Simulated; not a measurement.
# C2H6O2Sn: one molecule under many settings

Aim: run C2H6O2Sn under a spread of inputs, and see what each costs and gives.

Program: an electronic-structure code, Gaussian basis. Level of theory: the settings change from run to run. These are calculated values, not measurements.

1 further run of the same task is left out (for a known fault of the program).

## 1. The relaxed structure

The structure was relaxed beforehand with PBE0-D4 in a triple-zeta def2 set. Sn takes a core potential in def2 sets; no spin-orbit term is included.

SMILES `CC(=O)[O][SnH3]`, 11 atoms, charge 0, spin multiplicity 1.

Atoms are counted from 1 here; the program's logs count them from 0.

Bond lengths: C1–C2 1.496 Å, C1–H6 1.091 Å, C1–H7 1.092 Å, C1–H8 1.087 Å, C2–O3 1.222 Å, C2–O4 1.308 Å, O4–Sn5 2.054 Å, Sn5–H9 1.696 Å, Sn5–H10 1.710 Å, Sn5–H11 1.696 Å. Angles: C2–C1–H6 109.4°, C2–C1–H7 109.4°, C2–C1–H8 110.3°, H6–C1–H7 107.2°, H6–C1–H8 110.2°, H7–C1–H8 110.2°, C1–C2–O3 123.8°, C1–C2–O4 115.3°, O3–C2–O4 120.9°, C2–O4–Sn5 105.6°, O4–Sn5–H9 109.9°, O4–Sn5–H10 95.9°, O4–Sn5–H11 109.9°, H9–Sn5–H10 111.3°, H9–Sn5–H11 116.5°, H10–Sn5–H11 111.3°.

## 2. B2GP-PLYP/ANO-RCC-VTZP

Contents of in.yaml:

```yaml
crystal:
  periodic: [false, false, false]
  atoms:
    - {symbol: C, position_ang: [0.093960, -1.658091, 1.221387]}
    - {symbol: C, position_ang: [-0.192044, -0.536125, 0.273431]}
    - {symbol: O, position_ang: [-1.232771, -0.427543, -0.358024]}
    - {symbol: O, position_ang: [0.761690, 0.350524, 0.152442]}
    - {symbol: Sn, position_ang: [0.063694, 1.730849, -1.198794]}
    - {symbol: H, position_ang: [0.298594, -1.252134, 2.213685]}
    - {symbol: H, position_ang: [0.992515, -2.186519, 0.897680]}
    - {symbol: H, position_ang: [-0.749664, -2.342233, 1.261946]}
    - {symbol: H, position_ang: [-1.286155, 2.533802, -0.559400]}
    - {symbol: H, position_ang: [1.452362, 2.727738, -1.166500]}
    - {symbol: H, position_ang: [-0.136880, 1.002832, -2.717153]}
basis:
  gaussian: {orbitals: ANO-RCC-VTZP}
hamiltonian: {xc: {name: B2GP-PLYP}}
output: {forces: true}
```

Launch:

```
$ dft run in.yaml --threads 4 --pin off --events-out ev --progress --plain --max-ram 10444MiB
```

The log of the run, shortened:

```text
Functional definition: B2GP-PLYP
  name "B2GP-PLYP"
  cite "Karton, Tarnopolsky, Lamère, Schatz & Martin, J. Phys. Chem. A 112, 12868 (2008) doi:10.1021/jp801805p"
  cite "Becke, Phys. Rev. A 38, 3098 (1988) doi:10.1103/PhysRevA.38.3098"
  cite "Lee, Yang & Parr, Phys. Rev. B 37, 785 (1988) doi:10.1103/PhysRevB.37.785"
[...]
1722 factors; integrals over basis functions are off by at most 1.1e-3 eV
[...]
mean field -174301.98513027 eV, -6405.4798074086 hartree, gradient 4.2e-6 eV, S^2 0.000000; 0 other end points of the search recorded, 0 dependent functions left out
22 core orbitals not correlated: weight in the atoms' cores, before any rotation towards them, 1.000 or more for the frozen orbitals, at most 0.000 for the correlated occupied ones
reference -174301.98531437 eV, -6405.4798141740 hartree; 20, 20 occupied and 230, 230 virtual orbitals, 1722 factors
second order -41.56586696 eV of doubles, -0.00000000 eV of singles
[...]
Total energy: -174316.94902647 eV, -6406.0297204511 hartree
Relativity: scalar
Atom 0 at     0.093960    -1.658091     1.221387 Å, force     0.081727    -0.171106     0.164430 eV/Å
Atom 1 at    -0.192044    -0.536125     0.273431 Å, force     0.014605    -0.231439     0.172314 eV/Å
Atom 2 at    -1.232771    -0.427543    -0.358024 Å, force    -0.257579     0.022427    -0.153034 eV/Å
Atom 3 at     0.761690     0.350524     0.152442 Å, force     0.190680     0.192358    -0.035133 eV/Å
Atom 4 at     0.063694     1.730849    -1.198794 Å, force     0.009275     0.161605    -0.109756 eV/Å
Atom 5 at     0.298594    -1.252134     2.213685 Å, force    -0.040848    -0.061058    -0.153985 eV/Å
Atom 6 at     0.992515    -2.186519     0.897680 Å, force    -0.144683     0.079092     0.043405 eV/Å
Atom 7 at    -0.749664    -2.342233     1.261946 Å, force     0.132156     0.107990    -0.006933 eV/Å
Atom 8 at    -1.286155     2.533802    -0.559400 Å, force     0.123202    -0.075162    -0.058299 eV/Å
Atom 9 at     1.452362     2.727738    -1.166500 Å, force    -0.126102    -0.090263    -0.003075 eV/Å
Atom 10 at    -0.136880     1.002832    -2.717153 Å, force     0.017566     0.065556     0.140065 eV/Å
Dipole moment:     0.172131     0.060694     0.048441 e Å
```

Run time: 42 s. Hardware: 4 threads of Arm Neoverse V2, shared host; peak memory 1.4 GiB.

Largest force 0.300 eV/Å, dipole 0.91 D.

## 3. MP2/x2c-TZVPPall

Set apart from the defaults: a grid of angular degree 23, the search for lower states set to light.

Changes to in.yaml since step 2:

```diff
@@ -15,4 +15,6 @@
 basis:
-  gaussian: {orbitals: ANO-RCC-VTZP}
-hamiltonian: {xc: {name: B2GP-PLYP}}
+  gaussian: {orbitals: x2c-TZVPPall, final_grid: {core_spheres: 8, valence_spheres: 7, degree: 23}}
+hamiltonian: {xc: {name: HF}}
+correlation: {method: mp2}
+scf: {lower_state_search: light}
 output: {forces: true}
```

Same command.

The log of the run, shortened:

```text
Functional definition: HF
  name "HF"
  cite "Fock, Z. Phys. 61, 126 (1930) doi:10.1007/BF01340294"
  parent pbe
[...]
1823 factors; integrals over basis functions are off by at most 1.2e-3 eV
[...]
mean field -174237.43833975 eV, -6403.1077566084 hartree, gradient 8.0e-6 eV, S^2 0.000000; 0 other end points of the search recorded, 0 dependent functions left out
22 core orbitals not correlated: weight in the atoms' cores, before any rotation towards them, 1.000 or more for the frozen orbitals, at most 0.000 for the correlated occupied ones
reference -174237.43833975 eV, -6403.1077566084 hartree; 20, 20 occupied and 226, 226 virtual orbitals, 1823 factors
second order -31.21257132 eV of doubles, -0.00000000 eV of singles
[...]
Total energy: -174268.65091108 eV, -6404.2547974479 hartree
Relativity: scalar
Atom 0 at     0.093960    -1.658091     1.221387 Å, force     0.113887    -0.167982     0.179173 eV/Å
Atom 1 at    -0.192044    -0.536125     0.273431 Å, force     0.035632    -0.285995     0.222330 eV/Å
Atom 2 at    -1.232771    -0.427543    -0.358024 Å, force    -0.600040     0.010393    -0.326958 eV/Å
Atom 3 at     0.761690     0.350524     0.152442 Å, force     0.475586     0.437892    -0.057587 eV/Å
Atom 4 at     0.063694     1.730849    -1.198794 Å, force     0.014253     0.107610    -0.068782 eV/Å
Atom 5 at     0.298594    -1.252134     2.213685 Å, force    -0.032954    -0.043888    -0.127971 eV/Å
Atom 6 at     0.992515    -2.186519     0.897680 Å, force    -0.116712     0.069135     0.031260 eV/Å
Atom 7 at    -0.749664    -2.342233     1.261946 Å, force     0.091166     0.086743    -0.013474 eV/Å
Atom 8 at    -1.286155     2.533802    -0.559400 Å, force     0.268260    -0.164153    -0.132137 eV/Å
Atom 9 at     1.452362     2.727738    -1.166500 Å, force    -0.284001    -0.196431    -0.011842 eV/Å
Atom 10 at    -0.136880     1.002832    -2.717153 Å, force     0.034924     0.146675     0.305988 eV/Å
Dipole moment:     0.160856     0.068123     0.037136 e Å
```

It took 14 s on 4 threads of Arm Neoverse V2, shared host; peak memory 0.98 GiB.

Largest force 0.683 eV/Å, dipole 0.86 D.

## 4. revPBE0/def2-mTZVPP

Set apart from the defaults: charge +1, multiplicity 2.

Changes to in.yaml since step 3:

```diff
@@ -15,6 +15,6 @@
 basis:
-  gaussian: {orbitals: x2c-TZVPPall, final_grid: {core_spheres: 8, valence_spheres: 7, degree: 23}}
-hamiltonian: {xc: {name: HF}}
-correlation: {method: mp2}
-scf: {lower_state_search: light}
+  gaussian: {orbitals: def2-mTZVPP}
+total_charge: 1
+magnetization: {spin_polarized: true, initial_magnetization: 1}
+hamiltonian: {xc: {name: revPBE0}}
 output: {forces: true}
```

Same command.

The log of the run, shortened:

```text
Functional definition: revPBE0
  name "revPBE0"
  cite "Zhang & Yang, Phys. Rev. Lett. 80, 890 (1998) doi:10.1103/PhysRevLett.80.890"
  cite "Adamo & Barone, J. Chem. Phys. 110, 6158 (1999) doi:10.1063/1.478522"
  cite "Perdew, Burke & Ernzerhof, Phys. Rev. Lett. 77, 3865 (1996) doi:10.1103/PhysRevLett.77.3865"
[...]
1499 factors; integrals over basis functions are off by at most 1.2e-3 eV
[...]
mean field -12088.15019177 eV, -444.2313259052 hartree, gradient 1.4e-5 eV, S^2 0.758339; 2 other end points of the search recorded, 0 dependent functions left out
[...]
reference -12088.15023835 eV, -444.2313276168 hartree; 28, 27 occupied and 124, 125 virtual orbitals, 1499 factors
Total energy: -12088.15023835 eV, -444.2313276168 hartree
Atom 0 at     0.093960    -1.658091     1.221387 Å, force    -0.794450    -0.367834    -0.162969 eV/Å
Atom 1 at    -0.192044    -0.536125     0.273431 Å, force     4.146854    -0.050152     2.243906 eV/Å
Atom 2 at    -1.232771    -0.427543    -0.358024 Å, force    -1.758152     0.192133    -1.072622 eV/Å
Atom 3 at     0.761690     0.350524     0.152442 Å, force    -1.607161    -1.281444     0.053171 eV/Å
Atom 4 at     0.063694     1.730849    -1.198794 Å, force     0.130484     1.834177    -1.231721 eV/Å
Atom 5 at     0.298594    -1.252134     2.213685 Å, force    -0.127017     0.280581     0.036825 eV/Å
Atom 6 at     0.992515    -2.186519     0.897680 Å, force     0.052290     0.038162    -0.301912 eV/Å
Atom 7 at    -0.749664    -2.342233     1.261946 Å, force    -0.030789    -0.220808     0.140454 eV/Å
Atom 8 at    -1.286155     2.533802    -0.559400 Å, force    -0.031356    -0.164325     0.270980 eV/Å
Atom 9 at     1.452362     2.727738    -1.166500 Å, force    -0.051325     0.039797    -0.055591 eV/Å
Atom 10 at    -0.136880     1.002832    -2.717153 Å, force     0.070624    -0.300287     0.079480 eV/Å
Dipole moment:    -0.034582    -0.572863     0.387716 e Å
```

Run time: 5.5 s. Hardware: 4 threads of Arm Neoverse V2, shared host; peak memory 0.55 GiB.

Largest force 4.715 eV/Å, ⟨S²⟩ 0.758.

## 5. B2GP-PLYP/def2-TZVPD

This run has a grid of angular degree 23.

Changes to in.yaml since step 4:

```diff
@@ -15,6 +15,4 @@
 basis:
-  gaussian: {orbitals: def2-mTZVPP}
-total_charge: 1
-magnetization: {spin_polarized: true, initial_magnetization: 1}
-hamiltonian: {xc: {name: revPBE0}}
+  gaussian: {orbitals: def2-TZVPD, final_grid: {core_spheres: 8, valence_spheres: 7, degree: 23}}
+hamiltonian: {xc: {name: B2GP-PLYP}}
 output: {forces: true}
```

Same command.

The log of the run, shortened:

```text
Functional definition: B2GP-PLYP
  name "B2GP-PLYP"
  cite "Karton, Tarnopolsky, Lamère, Schatz & Martin, J. Phys. Chem. A 112, 12868 (2008) doi:10.1021/jp801805p"
  cite "Becke, Phys. Rev. A 38, 3098 (1988) doi:10.1103/PhysRevA.38.3098"
  cite "Lee, Yang & Parr, Phys. Rev. B 37, 785 (1988) doi:10.1103/PhysRevB.37.785"
[...]
1938 factors; integrals over basis functions are off by at most 1.0e-3 eV
[...]
mean field -12074.87419176 eV, -443.7434419036 hartree, gradient 1.8e-6 eV, S^2 0.000000; 0 other end points of the search recorded, 0 dependent functions left out
8 core orbitals not correlated: weight in the atoms' cores, before any rotation towards them, 1.000 or more for the frozen orbitals, at most 0.000 for the correlated occupied ones
reference -12074.87435652 eV, -443.7434479582 hartree; 20, 20 occupied and 236, 236 virtual orbitals, 1938 factors
[...]
Atom 1 at    -0.192044    -0.536125     0.273431 Å, force     0.041173    -0.237224     0.190489 eV/Å
Atom 2 at    -1.232771    -0.427543    -0.358024 Å, force    -0.291415     0.024640    -0.172682 eV/Å
Atom 3 at     0.761690     0.350524     0.152442 Å, force     0.190385     0.225952    -0.059050 eV/Å
Atom 4 at     0.063694     1.730849    -1.198794 Å, force     0.025991     0.124325    -0.074364 eV/Å
Atom 5 at     0.298594    -1.252134     2.213685 Å, force    -0.030015    -0.043668    -0.094401 eV/Å
Atom 6 at     0.992515    -2.186519     0.897680 Å, force    -0.094741     0.043606     0.028632 eV/Å
Atom 7 at    -0.749664    -2.342233     1.261946 Å, force     0.084018     0.063116    -0.000439 eV/Å
Atom 8 at    -1.286155     2.533802    -0.559400 Å, force     0.101339    -0.059394    -0.050674 eV/Å
Atom 9 at     1.452362     2.727738    -1.166500 Å, force    -0.106508    -0.069911    -0.007069 eV/Å
Atom 10 at    -0.136880     1.002832    -2.717153 Å, force     0.013874     0.057140     0.113601 eV/Å
Dipole moment:     0.172481     0.057772     0.050695 e Å
```

Run time: 15 s. Hardware: 4 threads of Arm Neoverse V2, shared host; peak memory 1.1 GiB.

Largest force 0.340 eV/Å, dipole 0.91 D.

## 6. r2SCAN/def2-SVP

Set apart from the defaults: multiplicity 3, relativity set to none, the search for lower states set to full.

Changes to in.yaml since step 5:

```diff
@@ -15,4 +15,5 @@
 basis:
-  gaussian: {orbitals: def2-TZVPD, final_grid: {core_spheres: 8, valence_spheres: 7, degree: 23}}
-hamiltonian: {xc: {name: B2GP-PLYP}}
-output: {forces: true}
+  gaussian: {orbitals: def2-SVP}
+magnetization: {spin_polarized: true, initial_magnetization: 2}
+hamiltonian: {xc: {name: r2SCAN}, pseudopotentials: {relativity: none}}
+scf: {lower_state_search: full}
```

Same command.

The log of the run, shortened:

```text
Functional definition: r2SCAN
  name "r2SCAN"
  cite "Furness, Kaplan, Ning, Perdew & Sun, J. Phys. Chem. Lett. 11, 8208 (2020) doi:10.1021/acs.jpclett.0c02405"
  cite "Furness, Kaplan, Ning, Perdew & Sun, J. Phys. Chem. Lett. 11, 9248 (2020) doi:10.1021/acs.jpclett.0c03077"
  parent r2scan
[...]
1241 factors; their error is unknown
[...]
mean field -12086.26060960 eV, -444.1618850411 hartree, gradient 7.9e-6 eV, S^2 2.009446; 16 other end points of the search recorded, 0 dependent functions left out
reference -12086.26062529 eV, -444.1618856177 hartree; 29, 27 occupied and 83, 85 virtual orbitals, 1241 factors
Total energy: -12086.26062529 eV, -444.1618856177 hartree
```

Run time: 30 s. Hardware: 4 threads of Arm Neoverse V2, shared host; peak memory 0.36 GiB.

⟨S²⟩ 2.009.

## 7. SPW92/ANO-RCC-VTZP

Set apart from the defaults: a point charge of 1.00 e beside it.

Changes to in.yaml since step 6:

```diff
@@ -15,5 +15,4 @@
 basis:
-  gaussian: {orbitals: def2-SVP}
-magnetization: {spin_polarized: true, initial_magnetization: 2}
-hamiltonian: {xc: {name: r2SCAN}, pseudopotentials: {relativity: none}}
-scf: {lower_state_search: full}
+  gaussian: {orbitals: ANO-RCC-VTZP, point_charges: [{charge: 1.00, position_ang: [4.624, -0.977, 0.568]}]}
+hamiltonian: {xc: {name: SPW92}}
+output: {forces: true}
```

Same command.

The log of the run, shortened:

```text
Functional definition: SPW92
  name "SPW92"
  cite "Dirac, Proc. Camb. Phil. Soc. 26, 376 (1930) doi:10.1017/S0305004100016108"
  cite "Slater, Phys. Rev. 81, 385 (1951) doi:10.1103/PhysRev.81.385"
  cite "Perdew & Wang, Phys. Rev. B 45, 13244 (1992) doi:10.1103/PhysRevB.45.13244"
[...]
1842 factors; their error is unknown
[...]
mean field -174130.99823610 eV, -6399.1961549467 hartree, gradient 1.1e-5 eV, S^2 0.000000; 0 other end points of the search recorded, 0 dependent functions left out
[...]
reference -174130.99833100 eV, -6399.1961584345 hartree; 42, 42 occupied and 230, 230 virtual orbitals, 1842 factors
Total energy: -174130.99833100 eV, -6399.1961584345 hartree
Relativity: scalar
Atom 0 at     0.093960    -1.658091     1.221387 Å, force    -0.092119     0.488762    -0.313890 eV/Å
Atom 1 at    -0.192044    -0.536125     0.273431 Å, force    -0.361056    -0.378342     0.089571 eV/Å
Atom 2 at    -1.232771    -0.427543    -0.358024 Å, force     0.161553     0.081969     0.032143 eV/Å
Atom 3 at     0.761690     0.350524     0.152442 Å, force     0.677557    -0.033525     0.142447 eV/Å
Atom 4 at     0.063694     1.730849    -1.198794 Å, force    -0.430612     0.289381    -0.257397 eV/Å
Atom 5 at     0.298594    -1.252134     2.213685 Å, force    -0.001129     0.106511     0.293368 eV/Å
Atom 6 at     0.992515    -2.186519     0.897680 Å, force     0.201683    -0.238436    -0.115617 eV/Å
Atom 7 at    -0.749664    -2.342233     1.261946 Å, force    -0.193835    -0.202131     0.010617 eV/Å
Atom 8 at    -1.286155     2.533802    -0.559400 Å, force     0.027932    -0.055401     0.038760 eV/Å
Atom 9 at     1.452362     2.727738    -1.166500 Å, force     0.117151    -0.064351     0.072335 eV/Å
Atom 10 at    -0.136880     1.002832    -2.717153 Å, force     0.031731    -0.080035     0.019810 eV/Å
Dipole moment:    -0.156462     0.138052    -0.016247 e Å
```

Run time: 6 s. Hardware: 4 threads of Arm Neoverse V2, shared host; peak memory 0.62 GiB.

Largest force 0.693 eV/Å, dipole 1.01 D.

## 8. B97/def2-TZVPD

This run has a point charge of 2.00 e beside it.

Changes to in.yaml since step 7:

```diff
@@ -15,4 +15,4 @@
 basis:
-  gaussian: {orbitals: ANO-RCC-VTZP, point_charges: [{charge: 1.00, position_ang: [4.624, -0.977, 0.568]}]}
-hamiltonian: {xc: {name: SPW92}}
+  gaussian: {orbitals: def2-TZVPD, point_charges: [{charge: 2.00, position_ang: [4.971, -0.683, -0.435]}]}
+hamiltonian: {xc: {name: B97}}
 output: {forces: true}
```

Same command.

The log of the run, shortened:

```text
Functional definition: B97
  name "B97"
  cite "Becke, J. Chem. Phys. 107, 8554 (1997) doi:10.1063/1.475007"
[...]
      + integral(e_c_pw_opposite_spin*poly(b97_u_opposite, cos0, cos1, cos2))
1486 factors; their error is unknown
[...]
mean field -12099.51077388 eV, -444.6488195971 hartree, gradient 1.3e-5 eV, S^2 0.000000; 0 other end points of the search recorded, 0 dependent functions left out
[...]
reference -12099.51081928 eV, -444.6488212655 hartree; 28, 28 occupied and 236, 236 virtual orbitals, 1486 factors
Total energy: -12099.51081928 eV, -444.6488212655 hartree
Atom 0 at     0.093960    -1.658091     1.221387 Å, force    -0.055713    -0.080164     0.214964 eV/Å
Atom 1 at    -0.192044    -0.536125     0.273431 Å, force    -1.045334    -0.771167     0.057902 eV/Å
Atom 2 at    -1.232771    -0.427543    -0.358024 Å, force     0.340954     0.139402     0.071016 eV/Å
Atom 3 at     0.761690     0.350524     0.152442 Å, force     1.592214     0.205386    -0.032093 eV/Å
Atom 4 at     0.063694     1.730849    -1.198794 Å, force    -1.019803     0.791151    -0.537714 eV/Å
Atom 5 at     0.298594    -1.252134     2.213685 Å, force    -0.052656    -0.007308     0.097588 eV/Å
Atom 6 at     0.992515    -2.186519     0.897680 Å, force     0.061529    -0.195101    -0.042042 eV/Å
Atom 7 at    -0.749664    -2.342233     1.261946 Å, force     0.030302    -0.077282     0.023563 eV/Å
Atom 8 at    -1.286155     2.533802    -0.559400 Å, force     0.116469    -0.027169     0.020498 eV/Å
Atom 9 at     1.452362     2.727738    -1.166500 Å, force     0.355113    -0.052725     0.064983 eV/Å
Atom 10 at    -0.136880     1.002832    -2.717153 Å, force     0.135763    -0.098869    -0.021934 eV/Å
Dipole moment:    -0.533789     0.183960     0.039570 e Å
```

Run time: 10 s. Hardware: 4 threads of Arm Neoverse V2, shared host; peak memory 0.89 GiB.

Largest force 1.606 eV/Å, dipole 2.72 D.

## 9. B3LYP5/STO-3G

Set apart from the defaults: charge -1, multiplicity 2, high accuracy, the search for lower states set to full.

Changes to in.yaml since step 8:

```diff
@@ -15,4 +15,8 @@
 basis:
-  gaussian: {orbitals: def2-TZVPD, point_charges: [{charge: 2.00, position_ang: [4.971, -0.683, -0.435]}]}
-hamiltonian: {xc: {name: B97}}
+  gaussian: {orbitals: STO-3G}
+total_charge: -1
+magnetization: {spin_polarized: true, initial_magnetization: 1}
+hamiltonian: {xc: {name: B3LYP5}}
+accuracy: high
+scf: {lower_state_search: full}
 output: {forces: true}
```

Launched as before.

The log of the run, shortened:

```text
Functional definition: B3LYP5
  name "B3LYP5"
  cite "Stephens, Devlin, Chabalowski & Frisch, J. Phys. Chem. 98, 11623 (1994) doi:10.1021/j100096a001"
  cite "Becke, Phys. Rev. A 38, 3098 (1988) doi:10.1103/PhysRevA.38.3098"
  cite "Lee, Yang & Parr, Phys. Rev. B 37, 785 (1988) doi:10.1103/PhysRevB.37.785"
  cite "Vosko, Wilk & Nusair, Can. J. Phys. 58, 1200 (1980) doi:10.1139/p80-159"
[...]
1097 factors; integrals over basis functions are off by at most 1.5e-8 eV
[...]
mean field -168492.86620300 eV, -6191.9986243938 hartree, gradient 2.3e-8 eV, S^2 0.752429; 13 other end points of the search recorded, 0 dependent functions left out
[...]
reference -168492.86623948 eV, -6191.9986257342 hartree; 43, 42 occupied and 10, 11 virtual orbitals, 1097 factors
Total energy: -168492.86623948 eV, -6191.9986257342 hartree
[...]
Atom 1 at    -0.192044    -0.536125     0.273431 Å, force     2.147220    -5.757946     4.573060 eV/Å
Atom 2 at    -1.232771    -0.427543    -0.358024 Å, force    -9.138213     2.388876    -6.522800 eV/Å
Atom 3 at     0.761690     0.350524     0.152442 Å, force     7.127929     6.084714    -0.967285 eV/Å
Atom 4 at     0.063694     1.730849    -1.198794 Å, force    -1.199947    -2.100806     1.790094 eV/Å
Atom 5 at     0.298594    -1.252134     2.213685 Å, force     0.336217    -0.385144     1.307120 eV/Å
Atom 6 at     0.992515    -2.186519     0.897680 Å, force     0.829444    -1.035704     0.253774 eV/Å
Atom 7 at    -0.749664    -2.342233     1.261946 Å, force    -0.305127    -0.461715     0.152331 eV/Å
Atom 8 at    -1.286155     2.533802    -0.559400 Å, force     0.854053     0.123795    -0.856805 eV/Å
Atom 9 at     1.452362     2.727738    -1.166500 Å, force    -0.875213    -0.334161    -0.047344 eV/Å
Atom 10 at    -0.136880     1.002832    -2.717153 Å, force     0.062551     0.560802     0.318543 eV/Å
Dipole moment:     0.233483     0.910790    -0.489313 e Å
```

Wall time 13 s (4 threads of Arm Neoverse V2, shared host); peak memory 0.4 GiB.

Largest force 11.479 eV/Å, ⟨S²⟩ 0.752.

## 10. The runs in one table

```
                 level  charge  multiplicity               geometry  functions  energy (eV)   time
B2GP-PLYP/ANO-RCC-VTZP       0             1                relaxed        272  -174316.949   42 s
      MP2/x2c-TZVPPall       0             1                relaxed        268  -174268.651   14 s
   revPBE0/def2-mTZVPP       1             2                relaxed        152   -12088.150  5.5 s
  B2GP-PLYP/def2-TZVPD       0             1                relaxed        264   -12087.474   15 s
       r2SCAN/def2-SVP       0             3                relaxed        112   -12086.261   30 s
    SPW92/ANO-RCC-VTZP       0             1  relaxed, point charge        272  -174130.998    6 s
        B97/def2-TZVPD       0             1  relaxed, point charge        264   -12099.511   10 s
         B3LYP5/STO-3G      -1             2                relaxed         53  -168492.866   13 s
```

## 11. Summary of results

| quantity | value |
| --- | --- |
| runs | 8 |
| quickest | revPBE0/def2-mTZVPP, 5.5 s |
| slowest | B2GP-PLYP/ANO-RCC-VTZP, 42 s |
| spread of total energies, same state and geometry | 162229.5 eV |
| dipole, same state and geometry | 0.86 to 0.91 D |

**Reading.** B2GP-PLYP/ANO-RCC-VTZP took 8 times as long as revPBE0/def2-mTZVPP. The jobs differ in tasks and options as well as level. The totals spread over 162229 eV; they can't be compared across methods or bases. Some of these runs are scalar-relativistic and others not, which shifts the totals of all-electron atoms past neon by eV; core potentials, where a basis has them, take the core out of the total altogether. At the PBE0-D4/def2-TZVP geometry and in the same state, runs without warnings or point charges leave forces up to 0.68 eV/Å (MP2/x2c-TZVPPall). At that geometry and state the dipole changes by 6 % between the lowest and highest value.
